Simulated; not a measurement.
This script for a comparison of functionals at one structure of GeBi3, space group Fm-3m with the program's Python interface holds a mistake.

`gebi3.py`:
```python
# -*- coding: utf-8 -*-
"""Functional comparison for GeBi3 (totals differ with the potentials too)."""

import csv

import dft as az
import numpy as np


def main():
    vectors = np.array([
        [0.0, 3.866821, 3.866821],
        [3.866821, 0.0, 3.866821],
        [3.866821, 3.866821, 0.0],
    ])
    gebi3 = (
        az.Lattice.of(vectors)
        .atom("Ge", (0.0, 0.0, 0.0))
        .atom("Bi", (0.25, 0.25, 0.25))
        .atom("Bi", (0.75, 0.75, 0.75))
        .atom("Bi", (0.5, 0.5, 0.5))
    )

    base = (
        gebi3.calculation()
        .pseudopotentials("paw")
        .basis(420)
        .kpoints(5)
        .occupations("methfessel_paxton", width=0.15)
        .forces()
        .stress()
    )

    rows = []
    for value in ["r2scan", "pbe", "lda", "rpbe"]:
        r = base.functional(value).run(nproc=4, threads=1).report
        rows.append((value, r["free_energy_ev"] / len(r["lattice"]["sites"]), r["n_iterations"], sum(r["stress_gpa"][i][i] for i in range(3)) / 3, max(abs(f) for row in r["forces_ev_ang"] for f in row), r["n_kpoints"]))

    with open("xc.csv", "w", newline="") as handle:
        writer = csv.writer(handle)
        writer.writerow(["functional", "F/atom (eV)", "iterations", "P (GPa)", "max component (eV/A)", "k-points"])
        writer.writerows([round(v, 5) if isinstance(v, float) else v for v in row] for row in rows)
    print(open("xc.csv").read())


if __name__ == "__main__":
    main()
```

```console
$ python gebi3.py
Traceback (most recent call last):
  File "gebi3.py", line 47, in <module>
    main()
    ~~~~^^
  File "gebi3.py", line 36, in main
    r = base.functional(value).run(nproc=4, threads=1).report
        ~~~~~~~~~~~~~~~~~~~~~~~~~~^^^^^^^^^^^^^^^^^^^^
TypeError: Calculation.run() got an unexpected keyword argument 'nproc'
$ echo $?
1
```

What is wrong, and how is it mended?

The fault: run() has no such keyword. The change:

```diff
--- before
+++ after
@@ -35,3 +35,3 @@
     for value in ["r2scan", "pbe", "lda", "rpbe"]:
-        r = base.functional(value).run(nproc=4, threads=1).report
+        r = base.functional(value).run(threads=1).report
         rows.append((value, r["free_energy_ev"] / len(r["lattice"]["sites"]), r["n_iterations"], sum(r["stress_gpa"][i][i] for i in range(3)) / 3, max(abs(f) for row in r["forces_ev_ang"] for f in row), r["n_kpoints"]))
```

With that change:

Running `python gebi3.py` prints:
```text
DeckWarning: basis.ecutwfc = 420 eV is below the records' recommended 500 eV, and the density's cutoff is lower with it unless basis.ecutrho_ratio is high enough to keep the records' density cutoff: compare with a run at a higher cutoff
functional,F/atom (eV),iterations,P (GPa),max component (eV/A),k-points
r2scan,-10383.65154,7,-0.88794,0.0,10
pbe,-10370.93609,6,-0.03597,0.0,10
lda,-10118.09899,6,-4.16654,0.0,10
rpbe,-10384.02115,6,1.36617,0.0,10
```
(Warnings from the package without file and line.)

Notes:
- Under the recommended cutoff a pressure can be off by several GPa, even in sign.
- For a metal this k-point mesh is coarse: on a finer one energies can move by several to tens of meV an atom and pressures by half a GPa or more, differences at one mesh by less.
- Forces vanish by symmetry here and test nothing.
- Pressure is positive in compression.
- Spin-orbit coupling, which matters for elements this heavy, is left out.
- The structure comes from a database of computed cells and needn't be a stable or known phase.
- Total energies of different functionals can't be compared; pressures, moments and gaps at this one structure can.
- The whole script took 9 s on 1 thread of Intel(R) Xeon(R) Platinum 8488C (Sapphire Rapids), with other jobs on the host, peak memory 0.73 GiB.

(Lines on the test bed's own set-up are left out of the output.)
